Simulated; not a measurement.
# CH₄AlIS: a few steps of dynamics

What does CH₄AlIS do in its first 25 fs with a Langevin thermostat, with the temperature set to 1000 K?

The runs use an electronic-structure code, Gaussian basis; BLYP/def2-SVP.

## (1) The geometry

The geometry comes from an earlier relaxation with PBE0-D4 in a triple-zeta def2 set; it is a stationary point, not always the lowest conformer. I takes the def2 core potential; no spin-orbit term is included.

8 atoms, charge 0, spin multiplicity 1.

Atoms are counted from 1 here; the program's logs count them from 0.

Bond lengths: S1–C2 1.859 Å, S1–Al3 2.485 Å, S1–H5 1.345 Å, C2–Al3 1.942 Å, C2–H6 1.086 Å, C2–H7 1.090 Å, Al3–I4 2.494 Å, Al3–H8 1.573 Å. Angles: C2–S1–Al3 50.6°, C2–S1–H5 97.0°, Al3–S1–H5 87.3°, S1–C2–Al3 81.6°, S1–C2–H6 110.4°, S1–C2–H7 105.0°, Al3–C2–H6 126.2°, Al3–C2–H7 116.7°, H6–C2–H7 110.3°, S1–Al3–C2 47.7°, S1–Al3–I4 108.1°, S1–Al3–H8 113.6°, C2–Al3–I4 116.5°, C2–Al3–H8 122.5°, I4–Al3–H8 120.8°.

## (2) Dynamics

The input, in.yaml:

```yaml
crystal:
  periodic: [false, false, false]
  atoms:
    - {symbol: S, position_ang: [-0.381016, 1.399369, 0.661026]}
    - {symbol: C, position_ang: [1.004915, 0.263844, 0.166170]}
    - {symbol: Al, position_ang: [-0.448904, -1.021499, 0.104543]}
    - {symbol: I, position_ang: [-1.611877, -1.281441, -2.086436]}
    - {symbol: H, position_ang: [-0.851021, 1.632486, -0.577433]}
    - {symbol: H, position_ang: [1.539931, 0.668535, -0.688079]}
    - {symbol: H, position_ang: [1.659743, 0.220493, 1.036705]}
    - {symbol: H, position_ang: [-0.819771, -1.938887, 1.327804]}
basis:
  gaussian: {orbitals: def2-SVP}
hamiltonian: {xc: {name: BLYP}}
md: {timestep: 0.5 fs, n_steps: 50, ensemble: nvt_langevin, temperature: 1000, initial_velocities: maxwell_boltzmann, friction: 0.01, seed: 54}
```

Run with:

```console
$ dft run in.yaml --threads 4 --pin off --events-out ev --progress --plain --max-ram 10444MiB
```

Output:

```text
Functional definition: BLYP
  name "BLYP"
  cite "Becke, Phys. Rev. A 38, 3098 (1988) doi:10.1103/PhysRevA.38.3098"
  cite "Lee, Yang & Parr, Phys. Rev. B 37, 785 (1988) doi:10.1103/PhysRevB.37.785"
  parameter beta = 0.0042
  parameter a = 0.04918
  parameter b = 0.132
  parameter c = 0.2533
  parameter d = 0.349
  exchange = b88_x(beta = beta)
  correlation = lyp_c(a = a, b = b, c = c, d = d)
1104 factors; their error is unknown
mean field evaluation 1: about -26620.0426 eV, gradient 5.6e1 eV
mean field evaluation 2: about -26600.8081 eV, gradient 8.9e1 eV
mean field evaluation 4: about -26628.0119 eV, gradient 5.7e0 eV
mean field evaluation 8: about -26628.0697 eV, gradient 1.4e-1 eV
mean field evaluation 16: about -26628.0698 eV, gradient 6.2e-5 eV
mean field -26628.06975433 eV, -978.5635143176 hartree, gradient 6.2e-5 eV, S^2 0.000000; 0 other end points of the search recorded, 0 dependent functions left out
the calculation of the forces begins
reference -26628.07008803 eV, -978.5635265808 hartree; 32, 32 occupied and 64, 64 virtual orbitals, 1104 factors
md step     0: t =     0.00 fs  T =   875.0 K  F+E_penalty+E_count = -26628.06975433 eV  E_kin = 0.904820 eV  (26 SCF iters)
these checks for a lower state are left out or cut short: starts, cluster_reference, orbital_swaps, neighbouring_geometries, increment
1104 factors; their error is unknown
mean field -26628.06754437 eV, -978.5634331031 hartree, gradient 1.5e-5 eV, S^2 0.000000; 0 other end points of the search recorded, 0 dependent functions left out
the calculation of the forces begins
reference -26628.06787747 eV, -978.5634453444 hartree; 32, 32 occupied and 64, 64 virtual orbitals, 1104 factors
md step     1: t =     0.50 fs  T =   842.2 K  F+E_penalty+E_count = -26628.06754437 eV  E_kin = 0.870863 eV  (28 SCF iters)
these checks for a lower state are left out or cut short: starts, cluster_reference, orbital_swaps, neighbouring_geometries, increment
1104 factors; their error is unknown
mean field -26628.02300170 eV, -978.5617961902 hartree, gradient 1.7e-5 eV, S^2 0.000000; 0 other end points of the search recorded, 0 dependent functions left out
the calculation of the forces begins
reference -26628.02333422 eV, -978.5618084101 hartree; 32, 32 occupied and 64, 64 virtual orbitals, 1104 factors
md step     2: t =     1.00 fs  T =   768.2 K  F+E_penalty+E_count = -26628.02300170 eV  E_kin = 0.794333 eV  (28 SCF iters)
[... from here on, the SCF cycles and remarks between the steps are left out ...]
md step     3: t =     1.50 fs  T =   693.3 K  F+E_penalty+E_count = -26627.95182260 eV  E_kin = 0.716965 eV  (28 SCF iters)
md step     4: t =     2.00 fs  T =   595.7 K  F+E_penalty+E_count = -26627.86720298 eV  E_kin = 0.616023 eV  (28 SCF iters)
md step     5: t =     2.50 fs  T =   461.0 K  F+E_penalty+E_count = -26627.78692041 eV  E_kin = 0.476752 eV  (28 SCF iters)
md step     6: t =     3.00 fs  T =   445.2 K  F+E_penalty+E_count = -26627.72555670 eV  E_kin = 0.460362 eV  (29 SCF iters)
md step     7: t =     3.50 fs  T =   388.4 K  F+E_penalty+E_count = -26627.68687751 eV  E_kin = 0.401657 eV  (30 SCF iters)
md step     8: t =     4.00 fs  T =   356.3 K  F+E_penalty+E_count = -26627.66790253 eV  E_kin = 0.368443 eV  (29 SCF iters)
md step     9: t =     4.50 fs  T =   366.1 K  F+E_penalty+E_count = -26627.67156374 eV  E_kin = 0.378597 eV  (29 SCF iters)
md step    10: t =     5.00 fs  T =   388.0 K  F+E_penalty+E_count = -26627.69721622 eV  E_kin = 0.401253 eV  (29 SCF iters)
md step    11: t =     5.50 fs  T =   421.2 K  F+E_penalty+E_count = -26627.73616623 eV  E_kin = 0.435507 eV  (28 SCF iters)
md step    12: t =     6.00 fs  T =   464.8 K  F+E_penalty+E_count = -26627.77980885 eV  E_kin = 0.480676 eV  (29 SCF iters)
md step    13: t =     6.50 fs  T =   513.1 K  F+E_penalty+E_count = -26627.81466847 eV  E_kin = 0.530553 eV  (28 SCF iters)
md step    14: t =     7.00 fs  T =   540.8 K  F+E_penalty+E_count = -26627.82552160 eV  E_kin = 0.559277 eV  (28 SCF iters)
md step    15: t =     7.50 fs  T =   555.2 K  F+E_penalty+E_count = -26627.80215972 eV  E_kin = 0.574115 eV  (28 SCF iters)
md step    16: t =     8.00 fs  T =   520.7 K  F+E_penalty+E_count = -26627.74363581 eV  E_kin = 0.538434 eV  (29 SCF iters)
md step    17: t =     8.50 fs  T =   435.6 K  F+E_penalty+E_count = -26627.66589972 eV  E_kin = 0.450405 eV  (29 SCF iters)
md step    18: t =     9.00 fs  T =   323.7 K  F+E_penalty+E_count = -26627.60194106 eV  E_kin = 0.334768 eV  (27 SCF iters)
md step    19: t =     9.50 fs  T =   341.0 K  F+E_penalty+E_count = -26627.57590137 eV  E_kin = 0.352623 eV  (29 SCF iters)
md step    20: t =    10.00 fs  T =   347.9 K  F+E_penalty+E_count = -26627.58765509 eV  E_kin = 0.359720 eV  (29 SCF iters)
md step    21: t =    10.50 fs  T =   400.3 K  F+E_penalty+E_count = -26627.62807008 eV  E_kin = 0.413924 eV  (29 SCF iters)
md step    22: t =    11.00 fs  T =   448.5 K  F+E_penalty+E_count = -26627.68243979 eV  E_kin = 0.463815 eV  (28 SCF iters)
md step    23: t =    11.50 fs  T =   486.9 K  F+E_penalty+E_count = -26627.73840771 eV  E_kin = 0.503481 eV  (28 SCF iters)
md step    24: t =    12.00 fs  T =   529.0 K  F+E_penalty+E_count = -26627.78521420 eV  E_kin = 0.547019 eV  (29 SCF iters)
md step    25: t =    12.50 fs  T =   585.7 K  F+E_penalty+E_count = -26627.81373508 eV  E_kin = 0.605661 eV  (29 SCF iters)
md step    26: t =    13.00 fs  T =   557.2 K  F+E_penalty+E_count = -26627.81738934 eV  E_kin = 0.576194 eV  (29 SCF iters)
md step    27: t =    13.50 fs  T =   560.7 K  F+E_penalty+E_count = -26627.79541773 eV  E_kin = 0.579782 eV  (29 SCF iters)
md step    28: t =    14.00 fs  T =   518.6 K  F+E_penalty+E_count = -26627.75992819 eV  E_kin = 0.536320 eV  (28 SCF iters)
md step    29: t =    14.50 fs  T =   490.4 K  F+E_penalty+E_count = -26627.72376971 eV  E_kin = 0.507065 eV  (28 SCF iters)
md step    30: t =    15.00 fs  T =   479.6 K  F+E_penalty+E_count = -26627.69797871 eV  E_kin = 0.495934 eV  (28 SCF iters)
md step    31: t =    15.50 fs  T =   481.4 K  F+E_penalty+E_count = -26627.69147993 eV  E_kin = 0.497825 eV  (28 SCF iters)
md step    32: t =    16.00 fs  T =   555.8 K  F+E_penalty+E_count = -26627.70501665 eV  E_kin = 0.574749 eV  (29 SCF iters)
md step    33: t =    16.50 fs  T =   599.6 K  F+E_penalty+E_count = -26627.73458720 eV  E_kin = 0.620070 eV  (28 SCF iters)
md step    34: t =    17.00 fs  T =   635.3 K  F+E_penalty+E_count = -26627.76860202 eV  E_kin = 0.656912 eV  (29 SCF iters)
md step    35: t =    17.50 fs  T =   694.6 K  F+E_penalty+E_count = -26627.79839111 eV  E_kin = 0.718285 eV  (29 SCF iters)
md step    36: t =    18.00 fs  T =   702.7 K  F+E_penalty+E_count = -26627.81398450 eV  E_kin = 0.726622 eV  (30 SCF iters)
md step    37: t =    18.50 fs  T =   744.8 K  F+E_penalty+E_count = -26627.81006731 eV  E_kin = 0.770201 eV  (29 SCF iters)
md step    38: t =    19.00 fs  T =   730.5 K  F+E_penalty+E_count = -26627.78922779 eV  E_kin = 0.755391 eV  (30 SCF iters)
md step    39: t =    19.50 fs  T =   687.1 K  F+E_penalty+E_count = -26627.77194276 eV  E_kin = 0.710488 eV  (30 SCF iters)
md step    40: t =    20.00 fs  T =   677.9 K  F+E_penalty+E_count = -26627.78678084 eV  E_kin = 0.700991 eV  (29 SCF iters)
md step    41: t =    20.50 fs  T =   750.1 K  F+E_penalty+E_count = -26627.84648446 eV  E_kin = 0.775700 eV  (29 SCF iters)
md step    42: t =    21.00 fs  T =   884.5 K  F+E_penalty+E_count = -26627.93213098 eV  E_kin = 0.914633 eV  (28 SCF iters)
md step    43: t =    21.50 fs  T =   939.4 K  F+E_penalty+E_count = -26627.99735076 eV  E_kin = 0.971457 eV  (29 SCF iters)
md step    44: t =    22.00 fs  T =   883.3 K  F+E_penalty+E_count = -26628.01078839 eV  E_kin = 0.913377 eV  (29 SCF iters)
md step    45: t =    22.50 fs  T =   870.6 K  F+E_penalty+E_count = -26627.96462725 eV  E_kin = 0.900311 eV  (29 SCF iters)
md step    46: t =    23.00 fs  T =   777.6 K  F+E_penalty+E_count = -26627.86932067 eV  E_kin = 0.804070 eV  (28 SCF iters)
md step    47: t =    23.50 fs  T =   617.8 K  F+E_penalty+E_count = -26627.75181549 eV  E_kin = 0.638878 eV  (29 SCF iters)
md step    48: t =    24.00 fs  T =   542.0 K  F+E_penalty+E_count = -26627.64836397 eV  E_kin = 0.560425 eV  (29 SCF iters)
md step    49: t =    24.50 fs  T =   460.5 K  F+E_penalty+E_count = -26627.58365410 eV  E_kin = 0.476232 eV  (29 SCF iters)
these checks for a lower state are left out or cut short: starts, cluster_reference, orbital_swaps, neighbouring_geometries, increment
1104 factors; their error is unknown
mean field -26627.56370964 eV, -978.5449175185 hartree, gradient 6.7e-6 eV, S^2 0.000000; 0 other end points of the search recorded, 0 dependent functions left out
the calculation of the forces begins
reference -26627.56404754 eV, -978.5449299360 hartree; 32, 32 occupied and 64, 64 virtual orbitals, 1104 factors
1104 factors; their error is unknown
mean field evaluation 416: about -26627.5637 eV, gradient 2.1e-2 eV
mean field -26627.56370964 eV, -978.5449175185 hartree, gradient 7.4e-6 eV, S^2 0.000000; 1 other end points of the search recorded, 0 dependent functions left out
the calculation of the forces begins
reference -26627.56404754 eV, -978.5449299360 hartree; 32, 32 occupied and 64, 64 virtual orbitals, 1104 factors
md step    50: t =    25.00 fs  T =   426.3 K  F+E_penalty+E_count = -26627.56370964 eV  E_kin = 0.440779 eV  (28 SCF iters)
Total energy: -26627.56404754 eV, -978.5449299360 hartree
Atom 0 at    -0.281731     1.527885     0.652249 Å, force     1.472997    -0.656015     2.604063 eV/Å
Atom 1 at     1.119367     0.262557     0.110542 Å, force     0.452029     0.726395     3.037347 eV/Å
Atom 2 at    -0.360457    -1.038266     0.004783 Å, force     0.669851    -0.191802     1.577193 eV/Å
Atom 3 at    -1.653581    -1.333052    -2.075462 Å, force    -0.247948    -0.067963    -0.439806 eV/Å
Atom 4 at    -0.907034     1.720131    -0.431070 Å, force    -1.350176     0.450724    -2.866172 eV/Å
Atom 5 at     1.681406     0.647621    -0.714545 Å, force     0.598966     0.625908    -0.997840 eV/Å
Atom 6 at     1.794454     0.453696     1.129905 Å, force    -1.388302    -1.056371    -2.344466 eV/Å
Atom 7 at    -0.511732    -1.933399     1.360373 Å, force    -0.207415     0.169124    -0.570319 eV/Å
Dipole moment:     0.232518     0.272907    -0.074436 e Å
```

Wall time 34 s (4 threads of Intel Xeon Platinum 8488C, shared host).

## (3) The trajectory

One row in 4; energies are counted from the first frame:

| time (fs) | T (K) | potential (meV) | S1–H5 (Å) |
| --- | --- | --- | --- |
| 0.0 | 875 | 0.0 | 1.345 |
| 2.0 | 596 | 202.6 | 1.460 |
| 4.0 | 356 | 401.9 | 1.501 |
| 6.0 | 465 | 289.9 | 1.460 |
| 8.0 | 521 | 326.1 | 1.354 |
| 10.0 | 348 | 482.1 | 1.264 |
| 12.0 | 529 | 284.5 | 1.290 |
| 14.0 | 519 | 309.8 | 1.407 |
| 16.0 | 556 | 364.7 | 1.501 |
| 18.0 | 703 | 255.8 | 1.513 |
| 20.0 | 678 | 283.0 | 1.452 |
| 22.0 | 883 | 59.0 | 1.334 |
| 24.0 | 542 | 421.4 | 1.258 |

Positions (Å) and forces (eV/Å) at 25.0 fs:

```xyz
8

S    -0.282    1.528    0.652    1.473   -0.656    2.604
C     1.119    0.263    0.111    0.452    0.726    3.037
Al   -0.360   -1.038    0.005    0.670   -0.192    1.577
I    -1.654   -1.333   -2.075   -0.248   -0.068   -0.440
H    -0.907    1.720   -0.431   -1.350    0.451   -2.866
H     1.681    0.648   -0.715    0.599    0.626   -0.998
H     1.794    0.454    1.130   -1.388   -1.056   -2.344
H    -0.512   -1.933    1.360   -0.207    0.169   -0.570
```

## (4) Summary of results

```
                         quantity                          value
                           length             50 steps of 0.5 fs
temperature, first and last frame                     875, 426 K
         temperature, second half  mean 648 K, from 426 to 939 K
           swing of the potential                        506 meV
                   range of S1–H5               1.258 to 1.519 Å
```

The temperature starts at 875 K and ranges from 324 to 939 K; in so small a system it swings widely. The first value differs from the one set because the log counts other degrees of freedom than the draw of velocities did. S1–H5 swings most, by 0.26 Å; no bond breaks. A run of 25 fs gives no averages.
